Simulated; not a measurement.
# As2H (quartet): one geometry, many settings at distance As1–As2 = 2.491 Å

What do other methods and options give for As2H (quartet) at this geometry, and how long do they take?

Method: the settings change from run to run; program: unnamed code, Gaussian basis.

47 further runs of the same task are left out: 43 that didn't finish, 4 set aside as unsound or not needed.

## 1. The geometry

The geometry derives from a PBE0/def2-TZVP stationary point (not a proven minimum). One bond is set to the value named and the two fragments are kept rigid. No spin-orbit coupling is included. The filled d shell of As may be among the frozen orbitals whatever the setting's name suggests; the logs give the count.

3 atoms, charge 0, spin multiplicity 4.

Atoms are counted from 1 here; the program's logs count them from 0.

Bond lengths: As1–As2 2.491 Å, As1–H3 1.530 Å. Angles: As2–As1–H3 92.0°.

## 2. CASSCF(3,6)/cc-pVDZ

The input, in.yaml:

```yaml
crystal:
  periodic: [false, false, false]
  atoms:
    - {symbol: As, position_ang: [0.000000, -0.525099, 0.802993]}
    - {symbol: As, position_ang: [0.000000, -0.477272, -1.687686]}
    - {symbol: H, position_ang: [0.000000, 1.002371, 0.884693]}
basis:
  gaussian: {orbitals: cc-pVDZ}
magnetization: {spin_polarized: false, initial_magnetization: 3}
correlation: {active_space: {window: {electrons: 3, orbitals: 6}}}
accuracy: high
scf: {lower_state_search: off}
```

On the command line:

```bash
> dft run in.yaml --threads 1 --pin off --events-out ev --progress --plain --max-ram 2393MiB
```

The program printed:

```text
Functional definition: HF
  name "HF"
  cite "Fock, Z. Phys. 61, 126 (1930) doi:10.1007/BF01340294"
  parent pbe
  exchange = exact_x
  correlation = 0
these checks for a lower state are left out or cut short: stability, starts, cluster_reference, orbital_swaps, neighbouring_geometries, increment
1164 factors; integrals over basis functions are off by at most 4.7e-9 eV
mean field evaluation 1: about -121604.3794 eV, gradient 7.5e0 eV
mean field evaluation 2: about -121604.3885 eV, gradient 7.5e0 eV
mean field evaluation 4: about -121604.9021 eV, gradient 8.2e-1 eV
mean field evaluation 8: about -121604.9065 eV, gradient 8.1e-4 eV
mean field -121604.90647180 eV, -4468.8978860725 hartree, gradient 4.9e-8 eV, S^2 3.750000; 0 other end points of the search recorded, 0 dependent functions left out
reference -121604.90647180 eV, -4468.8978860725 hartree; 35, 32 occupied and 24, 27 virtual orbitals, 1164 factors
state -121605.01837351 eV, -4468.9019983846 hartree
Total energy: -121605.01837351 eV, -4468.9019983846 hartree
Checks for a lower state left out: stability, starts, cluster_reference, orbital_swaps, neighbouring_geometries, increment
```

It took 22 s on 1 thread of AMD EPYC, shared host; peak memory 0.28 GiB.

From the report: 20 determinants; active occupations 1.00, 1.00, 1.00, 0.00, 0.00, 0.00.

## 3. CCSD(T) on UHF/6-31G

The input, in.yaml:

```yaml
crystal:
  periodic: [false, false, false]
  atoms:
    - {symbol: As, position_ang: [0.000000, -0.525099, 0.802993]}
    - {symbol: As, position_ang: [0.000000, -0.477272, -1.687686]}
    - {symbol: H, position_ang: [0.000000, 1.002371, 0.884693]}
basis:
  gaussian: {orbitals: 6-31G}
magnetization: {spin_polarized: true, initial_magnetization: 3}
correlation: {method: ccsd_t, electrons: outside_noble_gas}
scf: {lower_state_search: off}
output: {forces: true}
```

The command is unchanged.

The program printed (excerpt; [...] marks lines left out):

```text
Functional definition: HF
  name "HF"
  cite "Fock, Z. Phys. 61, 126 (1930) doi:10.1007/BF01340294"
  parent pbe
[...]
538 factors; integrals over basis functions are off by at most 5.4e-4 eV
[...]
mean field -121587.48353276 eV, -4468.2576048726 hartree, gradient 3.8e-6 eV, S^2 3.765565; 0 other end points of the search recorded, 0 dependent functions left out
28 core orbitals not correlated: weight in the atoms' cores, before any rotation towards them, 0.999 or more for the frozen orbitals, at most 0.000 for the correlated occupied ones
reference -121587.48353276 eV, -4468.2576048726 hartree; 7, 4 occupied and 25, 28 virtual orbitals, 538 factors
second order -1.86967927 eV of doubles, -0.00000000 eV of singles
cycle   1  -2.24541267 eV  change   -3.8e-1 eV  update   6.0e-2
[...]
cycle  15  -2.46254098 eV  change    3.4e-8 eV  update   4.8e-7
perturbative correction -0.04664315 eV, -0.0017141042 hartree
[...]
Total energy: -121589.99271690 eV, -4468.3498156888 hartree
Atom 0 at     0.000000    -0.525099     0.802993 Å, force     0.000000    -0.493134     1.276545 eV/Å
Atom 1 at     0.000000    -0.477272    -1.687686 Å, force     0.000000    -0.048536    -1.429417 eV/Å
Atom 2 at     0.000000     1.002371     0.884693 Å, force     0.000000     0.541670     0.152872 eV/Å
Dipole moment:    -0.000000     0.125489     0.022041 e Å
Checks for a lower state left out: starts, cluster_reference, orbital_swaps, neighbouring_geometries, increment
```

It took 13 s on 1 thread of AMD EPYC, shared host.

From the report: ⟨S²⟩ of the determinant 3.766 (pure quartet: 3.75); correlation -2.5092 eV; T1 0.013; largest double amplitude 0.09.

## 4. BCCD on UHF/cc-pVDZ

in.yaml, as its differences from that of step 3:

```diff
@@ -7,6 +7,4 @@
 basis:
-  gaussian: {orbitals: 6-31G}
+  gaussian: {orbitals: cc-pVDZ}
 magnetization: {spin_polarized: true, initial_magnetization: 3}
-correlation: {method: ccsd_t, electrons: outside_noble_gas}
-scf: {lower_state_search: off}
-output: {forces: true}
+correlation: {method: bccd, electrons: valence}
```

Launched as before.

The program printed (excerpt; [...] marks lines left out):

```text
Functional definition: HF
  name "HF"
  cite "Fock, Z. Phys. 61, 126 (1930) doi:10.1007/BF01340294"
  parent pbe
[...]
702 factors; integrals over basis functions are off by at most 1.3e-3 eV
[...]
mean field -121605.13700846 eV, -4468.9063581385 hartree, gradient 2.4e-6 eV, S^2 3.776709; 4 other end points of the search recorded, 0 dependent functions left out
determinant -121605.13700846 eV, -4468.9063581385 hartree, with singles and doubles -121611.05759623 eV, -4469.1239357262 hartree
determinant -121603.50794103 eV, -4468.8464910147 hartree, with singles and doubles -121609.70052235 eV, -4469.0740641809 hartree
determinant -121602.54818543 eV, -4468.8112206470 hartree, with singles and doubles -121608.41929320 eV, -4469.0269798779 hartree
18 core orbitals not correlated: weight in the atoms' cores, before any rotation towards them, 1.000 or more for the frozen orbitals, at most 0.000 for the correlated occupied ones
reference -121605.13700846 eV, -4468.9063581385 hartree; 17, 14 occupied and 24, 27 virtual orbitals, 702 factors
second order -5.04077574 eV of doubles, -0.00000000 eV of singles
cycle   1  -5.91277133 eV  change    7.8e-3 eV  update   3.3e-3
[...]
cycle   7  -5.91313324 eV  change    8.8e-6 eV  update   3.8e-5
Total energy: -121611.05014170 eV, -4469.1236617769 hartree
```

Wall time 31 s (1 thread of AMD EPYC, shared host).

From the report: ⟨S²⟩ of the determinant 3.777 (pure quartet: 3.75); correlation -5.9131 eV; largest double amplitude 0.09.

## 5. CCSD(T) on UHF/def2-SVP

in.yaml, as its differences from that of step 4:

```diff
@@ -7,4 +7,6 @@
 basis:
-  gaussian: {orbitals: cc-pVDZ}
+  gaussian: {orbitals: def2-SVP}
 magnetization: {spin_polarized: true, initial_magnetization: 3}
-correlation: {method: bccd, electrons: valence}
+correlation: {method: ccsd_t, electrons: outside_noble_gas}
+scf: {lower_state_search: off}
+output: {forces: true}
```

Same command.

The program printed (excerpt; [...] marks lines left out):

```text
Functional definition: HF
  name "HF"
  cite "Fock, Z. Phys. 61, 126 (1930) doi:10.1007/BF01340294"
  parent pbe
[...]
683 factors; integrals over basis functions are off by at most 1.2e-3 eV
[...]
mean field -121591.58899641 eV, -4468.4084778789 hartree, gradient 2.6e-6 eV, S^2 3.777944; 0 other end points of the search recorded, 0 dependent functions left out
28 core orbitals not correlated: weight in the atoms' cores, before any rotation towards them, 1.000 or more for the frozen orbitals, at most 0.000 for the correlated occupied ones
reference -121591.58899641 eV, -4468.4084778789 hartree; 7, 4 occupied and 34, 37 virtual orbitals, 683 factors
second order -4.21624916 eV of doubles, -0.00000000 eV of singles
cycle   1  -4.87151815 eV  change   -6.6e-1 eV  update   7.0e-2
[...]
cycle  15  -5.15023192 eV  change   -4.9e-7 eV  update   4.5e-7
perturbative correction -0.16120744 eV, -0.0059242641 hartree
[...]
Total energy: -121596.90043577 eV, -4468.6036696751 hartree
Atom 0 at     0.000000    -0.525099     0.802993 Å, force    -0.000000    -0.042153     0.486084 eV/Å
Atom 1 at     0.000000    -0.477272    -1.687686 Å, force     0.000000    -0.000721    -0.505377 eV/Å
Atom 2 at     0.000000     1.002371     0.884693 Å, force     0.000000     0.042874     0.019293 eV/Å
Dipole moment:    -0.000000     0.070851     0.014355 e Å
Checks for a lower state left out: starts, cluster_reference, orbital_swaps, neighbouring_geometries, increment
```

Run time: 22 s. Hardware: 1 thread of AMD EPYC, shared host.

From the report: ⟨S²⟩ of the determinant 3.778 (pure quartet: 3.75); correlation -5.3114 eV; T1 0.015; largest double amplitude 0.09.

## 6. CCSD(T) on UHF/STO-3G

in.yaml, as its differences from that of step 5:

```diff
@@ -7,6 +7,5 @@
 basis:
-  gaussian: {orbitals: def2-SVP}
+  gaussian: {orbitals: STO-3G}
 magnetization: {spin_polarized: true, initial_magnetization: 3}
-correlation: {method: ccsd_t, electrons: outside_noble_gas}
-scf: {lower_state_search: off}
+correlation: {method: ccsd_t, electrons: all}
 output: {forces: true}
```

Launched as before.

The program printed (excerpt; [...] marks lines left out):

```text
Functional definition: HF
  name "HF"
  cite "Fock, Z. Phys. 61, 126 (1930) doi:10.1007/BF01340294"
  parent pbe
[...]
362 factors; integrals over basis functions are off by at most 1.5e-5 eV
[...]
mean field -120250.49638589 eV, -4419.1242334677 hartree, gradient 2.8e-6 eV, S^2 3.763442; 2 other end points of the search recorded, 0 dependent functions left out
determinant -120250.49638589 eV, -4419.1242334677 hartree, with singles and doubles -120251.72864313 eV, -4419.1695180859 hartree
determinant -120248.41324915 eV, -4419.0476796044 hartree, with singles and doubles -120249.80354452 eV, -4419.0987720166 hartree
determinant -120247.14596237 eV, -4419.0011076742 hartree, with singles and doubles -120248.24847614 eV, -4419.0416243080 hartree
reference -120250.49638589 eV, -4419.1242334677 hartree; 35, 32 occupied and 2, 5 virtual orbitals, 362 factors
second order -0.77408526 eV of doubles, -0.00000000 eV of singles
cycle   1  -1.23224354 eV  change    1.4e-5 eV  update   9.8e-4
[...]
cycle  11  -1.23277450 eV  change   -3.7e-7 eV  update   5.2e-7
perturbative correction -0.00574176 eV, -0.0002110058 hartree
[...]
Total energy: -120251.73490216 eV, -4419.1697481008 hartree
Atom 0 at     0.000000    -0.525099     0.802993 Å, force     0.000000     0.663527    -0.144655 eV/Å
Atom 1 at     0.000000    -0.477272    -1.687686 Å, force     0.000000    -0.002328     0.181918 eV/Å
Atom 2 at     0.000000     1.002371     0.884693 Å, force     0.000000    -0.661198    -0.037263 eV/Å
Dipole moment:    -0.000000     0.116447    -0.018145 e Å
```

It took 57 s on 1 thread of AMD EPYC, shared host; peak memory 0.27 GiB.

From the report: ⟨S²⟩ of the determinant 3.763 (pure quartet: 3.75); correlation -1.2385 eV; T1 0.003; largest double amplitude 0.10.

## 7. The runs in one table

Where basis and cores are those of an earlier UCCSDT(Q)/cc-pVDZ run (-121610.3922 eV), and the state is the same kind, the miss against it is given.

```
                  level         correlated  functions   energy (eV)  from UCCSDT(Q) (meV)  time
    CASSCF(3,6)/cc-pVDZ                            59  -121605.0184                5373.8  22 s
   CCSD(T) on UHF/6-31G  outside noble gas         60  -121589.9927                        13 s
    BCCD on UHF/cc-pVDZ            valence         59  -121611.0501                        31 s
CCSD(T) on UHF/def2-SVP  outside noble gas         69  -121596.9004                        22 s
  CCSD(T) on UHF/STO-3G                all         37  -120251.7349                        57 s
```

## 8. What came out

| quantity | value |
| --- | --- |
| runs | 5 |
| quickest | CCSD(T) on UHF/6-31G, 13 s |
| slowest | CCSD(T) on UHF/STO-3G, 57 s |

In words: Total energies in different bases, with other cores or another treatment of relativity can't be set against each other. CCSD(T) on UHF/STO-3G took 4 times as long as CCSD(T) on UHF/6-31G; the jobs differ in more than the method. Hartree-Fock, CASSCF and CASCI lack dynamic correlation by design.
